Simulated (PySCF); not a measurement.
# TlSi (quartet): changing the method

What do other methods print for TlSi (quartet)?

The runs use PySCF 2.14.0; method and basis as typed in the scripts.

2 further runs of the same task are left out: 2 that didn't finish.

## Step 1: The system as given

TlSi (quartet): 2 atoms, charge 0, spin multiplicity 4.

Bond lengths: Tl1–Si2 2.672 Å.

## Step 2: The run that the others are compared with

input.py

```python
from pyscf import gto, dft

mol = gto.M(
    atom='Tl 0 0 0; Si 0 0 2.672',
    basis='lanl2dz',
    ecp={'Tl': 'lanl2dz', 'Si': 'lanl2dz'},
    charge=0,
    spin=3,
    verbose=4,
)
mf = dft.UKS(mol, xc='scan')
mf.kernel()
g = mf.nuc_grad_method()
g.grid_response = True
g.kernel()
mf.dip_moment()
print('orbital energies (hartree):', [e[max(0, n-3):n+3].round(4) for e, n in zip(mf.mo_energy, mol.nelec)])
```

Run with:

```console
OMP_NUM_THREADS=1 python input.py
```

Log:

```text
PySCF version 2.14.0

[INPUT] verbose = 4
[INPUT] num. atoms = 2
[INPUT] num. electrons = 17
[INPUT] charge = 0
[INPUT] spin (= nelec alpha-beta = 2S) = 3
[INPUT] symmetry False subgroup None
[INPUT] Mole.unit = angstrom
[INPUT] Symbol           X                Y                Z      unit          X                Y                Z       unit  Magmom
[INPUT]  1 Tl     0.000000000000   0.000000000000   0.000000000000 AA    0.000000000000   0.000000000000   0.000000000000 Bohr   0.0
[INPUT]  2 Si     0.000000000000   0.000000000000   2.672000000000 AA    0.000000000000   0.000000000000   5.049348204838 Bohr   0.0

nuclear repulsion = 10.2983588951497
number of shells = 10
number of NR pGTOs = 39
number of NR cGTOs = 26
basis = lanl2dz
ecp = {'Tl': 'lanl2dz', 'Si': 'lanl2dz'}

******** <class 'pyscf.dft.uks.UKS'> ********
method = UKS
initial guess = minao
damping factor = 0
level_shift factor = 0
DIIS = <class 'pyscf.scf.diis.CDIIS'>
diis_start_cycle = 1
diis_space = 8
diis_damp = 0
SCF conv_tol = 1e-09
SCF conv_tol_grad = None
SCF max_cycles = 50
direct_scf = True
direct_scf_tol = 1e-13
number electrons alpha = 10  beta = 7
XC library pyscf.dft.libxc version 7.0.0
    S. Lehtola, C. Steigemann, M. J.T. Oliveira, and M. A.L. Marques.,  SoftwareX 7, 1–5 (2018)
XC functionals = scan
    J. Sun, A. Ruzsinszky, and J. P. Perdew.,  Phys. Rev. Lett. 115, 036402 (2015)
    J. Sun, A. Ruzsinszky, and J. P. Perdew.,  Phys. Rev. Lett. 115, 036402 (2015)
radial grids:
    Treutler-Ahlrichs [JCP 102, 346 (1995); DOI:10.1063/1.469408] (M4) radial grids

becke partition: Becke, JCP 88, 2547 (1988); DOI:10.1063/1.454033
pruning grids: <function nwchem_prune>
grids dens level: 3
symmetrized grids: False
atomic radii adjust function: <function treutler_atomic_radii_adjust>
small_rho_cutoff = 0
Set gradient conv threshold to 3.16228e-05
tot grids = 42112
init E= -45.4137685452185
[... the frontier-level lines of each cycle are left out ...]

cycle= 1 E= -39.1748907156408  delta_E= 6.24  |g|= 3.75  |ddm|= 5.11

cycle= 2 E= -47.8195671109052  delta_E= -8.64  |g|= 2.59  |ddm|= 5.56

cycle= 3 E= -54.8967459171923  delta_E= -7.08  |g|= 0.535  |ddm|= 4.07

cycle= 4 E= -53.8361035233289  delta_E= 1.06  |g|= 0.768  |ddm|= 2.22
cycle= 5 E= -55.3020128928735  delta_E= -1.47  |g|= 0.11  |ddm|=    2
cycle= 6 E= -55.2989373287515  delta_E= 0.00308  |g|= 0.0754  |ddm|= 0.236
cycle= 7 E= -55.3060098996381  delta_E= -0.00707  |g|= 0.0373  |ddm|= 0.0826
cycle= 8 E= -55.307997009248  delta_E= -0.00199  |g|= 0.00923  |ddm|= 0.0609
cycle= 9 E= -55.308150933858  delta_E= -0.000154  |g|= 0.00157  |ddm|= 0.0241
cycle= 10 E= -55.3081549234486  delta_E= -3.99e-06  |g|= 0.000148  |ddm|= 0.00317
cycle= 11 E= -55.308154953242  delta_E= -2.98e-08  |g|= 2.39e-05  |ddm|= 0.00039
cycle= 12 E= -55.3081549540869  delta_E= -8.45e-10  |g|= 3.71e-06  |ddm|= 4.6e-05
Extra cycle  E= -55.3081549540538  delta_E= 3.31e-11  |g|= 5.83e-06  |ddm|= 2.03e-05
converged SCF energy = -55.3081549540538  <S^2> = 3.751041  2S+1 = 4.0005204

******** <class 'pyscf.grad.uks.Gradients'> for <class 'pyscf.dft.uks.UKS'> ********
unit = Eh/Bohr
grid_response = True
--------------- UKS gradients ---------------
         x                y                z
0 Tl     0.0000000000     0.0000000000     0.0209674893
1 Si    -0.0000000000    -0.0000000000    -0.0209674893
----------------------------------------------
Dipole moment(X, Y, Z, Debye): -0.00000,  0.00000, -3.81481
orbital energies (hartree): [array([-0.1696, -0.1696, -0.1657, -0.0647, -0.0647,  0.0082]), array([-0.7224, -0.3928, -0.2796, -0.0925, -0.0925, -0.0903])]
```

Run time: 3.2 s. Hardware: 1 thread of Arm Neoverse V2, shared host; peak memory 0.22 GiB.

Base result: E(SCF) = -55.308155 Eh, 12 cycles, ⟨S²⟩ = 3.751, μ = 3.81 D, gradient on the second atom -0.0210 Eh/bohr.

The bond length is a typed value, not an optimised one. The quartet is typed in the script; nothing here shows that it is the ground state.

## Step 3: Wb97x

Variant 1 changes functional: scan → wb97x.

input.py: that of step 2 with these lines changed.

```diff
@@ -10,3 +10,3 @@
 )
-mf = dft.UKS(mol, xc='scan')
+mf = dft.UKS(mol, xc='wb97x')
 mf.kernel()
```

Run with:

```console
OMP_NUM_THREADS=1 python input.py
```

Log:

```text
[... 37 set-up lines left out, the same as in an earlier log ...]
XC functionals = wb97x
    J.-D. Chai and M. Head-Gordon.,  J. Chem. Phys. 128, 084106 (2008)
[... 11 set-up lines left out, the same as in an earlier log ...]
init E= -45.3539693315121
[... the frontier-level lines of each cycle are left out ...]

cycle= 1 E= -50.8728866825806  delta_E= -5.52  |g|= 2.85  |ddm|= 4.15

cycle= 2 E= -52.8004067084255  delta_E= -1.93  |g|= 1.78  |ddm|= 3.23
cycle= 3 E= -55.1570523020158  delta_E= -2.36  |g|= 0.385  |ddm|= 2.41
cycle= 4 E= -55.2973687794264  delta_E= -0.14  |g|= 0.21  |ddm|= 0.893
cycle= 5 E= -55.3609877379668  delta_E= -0.0636  |g|= 0.036  |ddm|= 0.35
cycle= 6 E= -55.3658744201419  delta_E= -0.00489  |g|= 0.0138  |ddm|= 0.13
cycle= 7 E= -55.3667888077995  delta_E= -0.000914  |g|= 0.00514  |ddm|= 0.0582
cycle= 8 E= -55.3669381135314  delta_E= -0.000149  |g|= 0.00179  |ddm|= 0.0259
cycle= 9 E= -55.366952144916  delta_E= -1.4e-05  |g|= 0.000284  |ddm|= 0.00967
cycle= 10 E= -55.3669523347381  delta_E= -1.9e-07  |g|= 7.52e-05  |ddm|= 0.0011
cycle= 11 E= -55.3669523465628  delta_E= -1.18e-08  |g|= 1.36e-05  |ddm|= 0.000266
cycle= 12 E= -55.3669523470849  delta_E= -5.22e-10  |g|= 2.81e-06  |ddm|= 6.39e-05
Extra cycle  E= -55.3669523471085  delta_E= -2.36e-11  |g|= 1.39e-06  |ddm|= 1.05e-05
converged SCF energy = -55.3669523471085  <S^2> = 3.7541392  2S+1 = 4.0020691

******** <class 'pyscf.grad.uks.Gradients'> for <class 'pyscf.dft.uks.UKS'> ********
unit = Eh/Bohr
grid_response = True
--------------- UKS gradients ---------------
         x                y                z
0 Tl     0.0000000000     0.0000000000     0.0184511582
1 Si    -0.0000000000    -0.0000000000    -0.0184511582
----------------------------------------------
Dipole moment(X, Y, Z, Debye):  0.00000, -0.00000, -4.39921
orbital energies (hartree): [array([-0.2567, -0.2567, -0.2518,  0.0146,  0.0146,  0.0812]), array([-0.8687, -0.5076, -0.3715, -0.0308, -0.0308, -0.0164])]
```

Run time: 2.4 s. Hardware: 1 thread of Arm Neoverse V2, shared host.

This run: E(SCF) = -55.366952 Eh, 12 cycles, ⟨S²⟩ = 3.754, μ = 4.40 D, gradient on the second atom -0.0185 Eh/bohr.

## Step 4: ROKS

Variant 2 changes SCF type: UKS → ROKS.

input.py

```python
from pyscf import gto, dft

mol = gto.M(
    atom='Tl 0 0 0; Si 0 0 2.672',
    basis='lanl2dz',
    ecp={'Tl': 'lanl2dz', 'Si': 'lanl2dz'},
    charge=0,
    spin=3,
    verbose=4,
)
mf = dft.ROKS(mol, xc='scan')
mf.kernel()
g = mf.nuc_grad_method()
g.grid_response = True
g.kernel()
mf.dip_moment()
print('orbital energies (hartree):', mf.mo_energy[..., max(0, mol.nelec[1]-3):mol.nelec[0]+3].round(4))
```

Run with:

```console
OMP_NUM_THREADS=1 python input.py
```

Log, cut to the lines that bear on the results:

```text
[lines on the frontier levels of each cycle are left out]
[... 20 set-up lines left out, the same as in an earlier log ...]
******** <class 'pyscf.dft.roks.ROKS'> ********
method = ROKS
[... 12 set-up lines left out, the same as in an earlier log ...]
num. doubly occ = 7  num. singly occ = 3
[... 16 set-up lines left out, the same as in an earlier log ...]
init E= -45.4137685452185
cycle= 1 E= -39.1748907156408  delta_E= 6.24  |g|= 4.65  |ddm|= 5.11
cycle= 2 E= -47.7538327593896  delta_E= -8.58  |g|= 3.49  |ddm|= 5.56
cycle= 3 E= -55.0279519907264  delta_E= -7.27  |g|=  0.8  |ddm|= 3.92
cycle= 4 E= -53.5964448162344  delta_E= 1.43  |g|= 0.996  |ddm|= 2.58
cycle= 5 E= -55.2648245380095  delta_E= -1.67  |g|= 0.287  |ddm|= 2.42
cycle= 6 E= -55.2986992770337  delta_E= -0.0339  |g|= 0.12  |ddm|= 0.196
cycle= 7 E= -55.3074785188661  delta_E= -0.00878  |g|= 0.015  |ddm|= 0.209
cycle= 8 E= -55.3078412301476  delta_E= -0.000363  |g|= 0.00592  |ddm|= 0.0491
cycle= 9 E= -55.3078938035272  delta_E= -5.26e-05  |g|= 0.00117  |ddm|= 0.00986
cycle= 10 E= -55.3078956586807  delta_E= -1.86e-06  |g|= 0.000264  |ddm|= 0.00188
cycle= 11 E= -55.3078957462475  delta_E= -8.76e-08  |g|= 1.68e-05  |ddm|= 0.00047
cycle= 12 E= -55.3078957466653  delta_E= -4.18e-10  |g|= 4.33e-06  |ddm|= 4.69e-05
Extra cycle  E= -55.3078957466345  delta_E= 3.09e-11  |g|= 6.23e-06  |ddm|= 1.98e-05
converged SCF energy = -55.3078957466345

******** <class 'pyscf.grad.roks.Gradients'> for <class 'pyscf.dft.roks.ROKS'> ********
unit = Eh/Bohr
grid_response = True
--------------- ROKS gradients ---------------
         x                y                z
0 Tl     0.0000000000     0.0000000000     0.0211613947
1 Si    -0.0000000000    -0.0000000000    -0.0211613947
----------------------------------------------
Dipole moment(X, Y, Z, Debye):  0.00000, -0.00000, -3.80976
orbital energies (hartree): [-0.7236 -0.4173 -0.3123 -0.1281 -0.1263 -0.1263 -0.0459 -0.0459  0.0353]
```

It took 3.5 s on 1 thread of Arm Neoverse V2, shared host.

Outcome: E(SCF) = -55.307896 Eh (+0.0071 eV from the base), 12 cycles, μ = 3.81 D, gradient on the second atom -0.0212 Eh/bohr.

## Step 5: Mn15

Variant 3 changes functional: scan → mn15.

input.py: that of step 2 with these lines changed.

```diff
@@ -10,3 +10,3 @@
 )
-mf = dft.UKS(mol, xc='scan')
+mf = dft.UKS(mol, xc='mn15')
 mf.kernel()
```

Run with:

```console
OMP_NUM_THREADS=1 python input.py
```

Log:

```text
[... 37 set-up lines left out, the same as in an earlier log ...]
XC functionals = mn15
    H. S. Yu, X. He, S. L. Li, and D. G. Truhlar.,  Chem. Sci. 7, 5032-5051 (2016)
    H. S. Yu, X. He, S. L. Li, and D. G. Truhlar.,  Chem. Sci. 7, 5032-5051 (2016)
[... 11 set-up lines left out, the same as in an earlier log ...]
init E= -46.1083646327809
[... the frontier-level lines of each cycle are left out ...]

cycle= 1 E= -45.6527044354347  delta_E= 0.456  |g|= 3.96  |ddm|= 4.68

cycle= 2 E= -49.6971206670869  delta_E= -4.04  |g|= 2.61  |ddm|= 4.77

cycle= 3 E= -55.2515779043683  delta_E= -5.55  |g|= 0.567  |ddm|= 3.69

cycle= 4 E= -54.9050938930738  delta_E= 0.346  |g|= 0.683  |ddm|= 1.98
cycle= 5 E= -55.7715751438461  delta_E= -0.866  |g|= 0.0985  |ddm|= 1.47
cycle= 6 E= -55.7867259124733  delta_E= -0.0152  |g|= 0.0109  |ddm|= 0.24
cycle= 7 E= -55.7869731848005  delta_E= -0.000247  |g|= 0.00775  |ddm|= 0.0437
cycle= 8 E= -55.7870880328055  delta_E= -0.000115  |g|= 0.00341  |ddm|= 0.0156
cycle= 9 E= -55.7871408165539  delta_E= -5.28e-05  |g|= 0.00156  |ddm|= 0.0157
cycle= 10 E= -55.7871625954202  delta_E= -2.18e-05  |g|= 0.000841  |ddm|= 0.0142
cycle= 11 E= -55.7871663251329  delta_E= -3.73e-06  |g|= 0.000214  |ddm|= 0.00595
cycle= 12 E= -55.7871667165922  delta_E= -3.91e-07  |g|= 0.000105  |ddm|= 0.00245
cycle= 13 E= -55.7871667364884  delta_E= -1.99e-08  |g|= 1.99e-05  |ddm|= 0.000486
cycle= 14 E= -55.7871667377209  delta_E= -1.23e-09  |g|= 5.39e-06  |ddm|= 0.000121
cycle= 15 E= -55.7871667377781  delta_E= -5.72e-11  |g|= 1.48e-06  |ddm|= 2.07e-05
Extra cycle  E= -55.7871667377792  delta_E= -1.14e-12  |g|= 1.57e-06  |ddm|= 6.34e-06
converged SCF energy = -55.7871667377792  <S^2> = 3.7526377  2S+1 = 4.0013186

******** <class 'pyscf.grad.uks.Gradients'> for <class 'pyscf.dft.uks.UKS'> ********
unit = Eh/Bohr
grid_response = True
--------------- UKS gradients ---------------
         x                y                z
0 Tl     0.0000000000     0.0000000000     0.0047142026
1 Si    -0.0000000000    -0.0000000000    -0.0047142026
----------------------------------------------
Dipole moment(X, Y, Z, Debye):  0.00000, -0.00000, -3.20538
orbital energies (hartree): [array([-0.1967, -0.1967, -0.1958, -0.0317, -0.0317,  0.0328]), array([-0.7973, -0.4333, -0.3014, -0.1748, -0.1748, -0.138 ])]
```

It took 3.7 s on 1 thread of Arm Neoverse V2, shared host.

Outcome: E(SCF) = -55.787167 Eh, 15 cycles, ⟨S²⟩ = 3.753, μ = 3.21 D, gradient on the second atom -0.0047 Eh/bohr.

## Step 6: Camb3lyp

Variant 4 changes functional: scan → camb3lyp.

input.py: that of step 2 with these lines changed.

```diff
@@ -10,3 +10,3 @@
 )
-mf = dft.UKS(mol, xc='scan')
+mf = dft.UKS(mol, xc='camb3lyp')
 mf.kernel()
```

Run with:

```console
OMP_NUM_THREADS=1 python input.py
```

Log:

```text
[... 37 set-up lines left out, the same as in an earlier log ...]
XC functionals = camb3lyp
    T. Yanai, D. P. Tew, and N. C. Handy.,  Chem. Phys. Lett. 393, 51 (2004)
[... 11 set-up lines left out, the same as in an earlier log ...]
init E= -45.3207597698793
[... the frontier-level lines of each cycle are left out ...]

cycle= 1 E= -43.5921995211061  delta_E= 1.73  |g|= 4.16  |ddm|= 4.88

cycle= 2 E= -49.1778024951383  delta_E= -5.59  |g|=  2.6  |ddm|= 4.92

cycle= 3 E= -54.8051836044596  delta_E= -5.63  |g|= 0.555  |ddm|= 3.65

cycle= 4 E= -54.5137805144045  delta_E= 0.291  |g|= 0.654  |ddm|= 1.89
cycle= 5 E= -55.3057352440484  delta_E= -0.792  |g|= 0.0707  |ddm|= 1.33
cycle= 6 E= -55.3162615050741  delta_E= -0.0105  |g|= 0.0148  |ddm|= 0.214
cycle= 7 E= -55.3171744451561  delta_E= -0.000913  |g|= 0.00478  |ddm|= 0.0689
cycle= 8 E= -55.3172958362621  delta_E= -0.000121  |g|= 0.00195  |ddm|= 0.0228
cycle= 9 E= -55.31731313233  delta_E= -1.73e-05  |g|= 0.000247  |ddm|= 0.0104
cycle= 10 E= -55.3173133121346  delta_E= -1.8e-07  |g|= 8.99e-05  |ddm|= 0.00115
cycle= 11 E= -55.3173133239655  delta_E= -1.18e-08  |g|= 2.39e-05  |ddm|= 0.000156
cycle= 12 E= -55.3173133251096  delta_E= -1.14e-09  |g|= 2.56e-06  |ddm|= 6.95e-05
cycle= 13 E= -55.317313325125  delta_E= -1.55e-11  |g|= 3.76e-07  |ddm|= 9.36e-06
Extra cycle  E= -55.3173133251255  delta_E= -5.12e-13  |g|= 1.69e-07  |ddm|= 1.68e-06
converged SCF energy = -55.3173133251255  <S^2> = 3.7532898  2S+1 = 4.0016445

******** <class 'pyscf.grad.uks.Gradients'> for <class 'pyscf.dft.uks.UKS'> ********
unit = Eh/Bohr
grid_response = True
--------------- UKS gradients ---------------
         x                y                z
0 Tl    -0.0000000000    -0.0000000000     0.0203285822
1 Si     0.0000000000     0.0000000000    -0.0203285822
----------------------------------------------
Dipole moment(X, Y, Z, Debye):  0.00000, -0.00000, -4.00898
orbital energies (hartree): [array([-0.2247, -0.2247, -0.2218, -0.0169, -0.0169,  0.0477]), array([-0.8219, -0.4668, -0.3401, -0.0503, -0.0503, -0.0397])]
```

Wall time 2.9 s (1 thread of Arm Neoverse V2, shared host).

Outcome: E(SCF) = -55.317313 Eh, 13 cycles, ⟨S²⟩ = 3.753, μ = 4.01 D, gradient on the second atom -0.0203 Eh/bohr.

## Step 7: Population analysis

Variant 5 changes step after the SCF: gradient → analyze.

input.py: that of step 2 with these lines changed.

```diff
@@ -12,5 +12,3 @@
 mf.kernel()
-g = mf.nuc_grad_method()
-g.grid_response = True
-g.kernel()
+mf.mulliken_pop()
 mf.dip_moment()
```

Run with:

```console
OMP_NUM_THREADS=1 python input.py
```

Log:

```text
[... 51 set-up lines left out, the same as in an earlier log ...]
init E= -45.4137685452185
[... the frontier-level lines of each cycle are left out ...]

cycle= 1 E= -39.1748907156408  delta_E= 6.24  |g|= 3.75  |ddm|= 5.11

cycle= 2 E= -47.8195671109052  delta_E= -8.64  |g|= 2.59  |ddm|= 5.56

cycle= 3 E= -54.8967459171923  delta_E= -7.08  |g|= 0.535  |ddm|= 4.07

cycle= 4 E= -53.8361035233289  delta_E= 1.06  |g|= 0.768  |ddm|= 2.22
cycle= 5 E= -55.3020128928735  delta_E= -1.47  |g|= 0.11  |ddm|=    2
cycle= 6 E= -55.2989373287515  delta_E= 0.00308  |g|= 0.0754  |ddm|= 0.236
cycle= 7 E= -55.3060098996381  delta_E= -0.00707  |g|= 0.0373  |ddm|= 0.0826
cycle= 8 E= -55.307997009248  delta_E= -0.00199  |g|= 0.00923  |ddm|= 0.0609
cycle= 9 E= -55.308150933858  delta_E= -0.000154  |g|= 0.00157  |ddm|= 0.0241
cycle= 10 E= -55.3081549234486  delta_E= -3.99e-06  |g|= 0.000148  |ddm|= 0.00317
cycle= 11 E= -55.308154953242  delta_E= -2.98e-08  |g|= 2.39e-05  |ddm|= 0.00039
cycle= 12 E= -55.3081549540869  delta_E= -8.45e-10  |g|= 3.71e-06  |ddm|= 4.6e-05
Extra cycle  E= -55.3081549540538  delta_E= 3.31e-11  |g|= 5.83e-06  |ddm|= 2.03e-05
converged SCF energy = -55.3081549540538  <S^2> = 3.751041  2S+1 = 4.0005204
 ** Mulliken pop       alpha | beta **
pop of  0 Tl 6s        0.27172 | 0.27244
pop of  0 Tl 7s        0.72638 | 0.71857
pop of  0 Tl 6px       0.07846 | 0.00004
pop of  0 Tl 6py       0.07846 | 0.00004
pop of  0 Tl 6pz       0.22892 | 0.05566
pop of  0 Tl 7px       0.08064 | -0.00003
pop of  0 Tl 7py       0.08064 | -0.00003
pop of  0 Tl 7pz       0.08344 | 0.01753
pop of  0 Tl 5dxy      0.58365 | 0.58596
pop of  0 Tl 5dyz      0.58466 | 0.58521
pop of  0 Tl 5dz^2     0.58472 | 0.58386
pop of  0 Tl 5dxz      0.58466 | 0.58521
pop of  0 Tl 5dx2-y2    0.58365 | 0.58596
pop of  0 Tl 6dxy      0.41635 | 0.41404
pop of  0 Tl 6dyz      0.41537 | 0.41342
pop of  0 Tl 6dz^2     0.41389 | 0.41264
pop of  0 Tl 6dxz      0.41537 | 0.41342
pop of  0 Tl 6dx2-y2    0.41635 | 0.41404
pop of  1 Si 3s        0.46018 | 0.43820
pop of  1 Si 4s        0.51191 | 0.47805
pop of  1 Si 3px       0.35431 | 0.00011
pop of  1 Si 3py       0.35431 | 0.00011
pop of  1 Si 3pz       0.37635 | 0.02719
pop of  1 Si 4px       0.48657 | 0.00125
pop of  1 Si 4py       0.48657 | 0.00125
pop of  1 Si 4pz       0.34249 | -0.00415
In total            10.00000 | 7.00000
 ** Mulliken atomic charges   ( Nelec_alpha | Nelec_beta ) **
charge of  0Tl =      0.31469  (     6.62732      6.05799 )
charge of  1Si =     -0.31469  (     3.37268      0.94201 )
Dipole moment(X, Y, Z, Debye): -0.00000,  0.00000, -3.81481
orbital energies (hartree): [array([-0.1696, -0.1696, -0.1657, -0.0647, -0.0647,  0.0082]), array([-0.7224, -0.3928, -0.2796, -0.0925, -0.0925, -0.0903])]
```

It took 2.7 s on 1 thread of Arm Neoverse V2, shared host.

Outcome: E(SCF) = -55.308155 Eh (no change), 12 cycles, ⟨S²⟩ = 3.751, μ = 3.81 D.

[end of part 1 of 2]
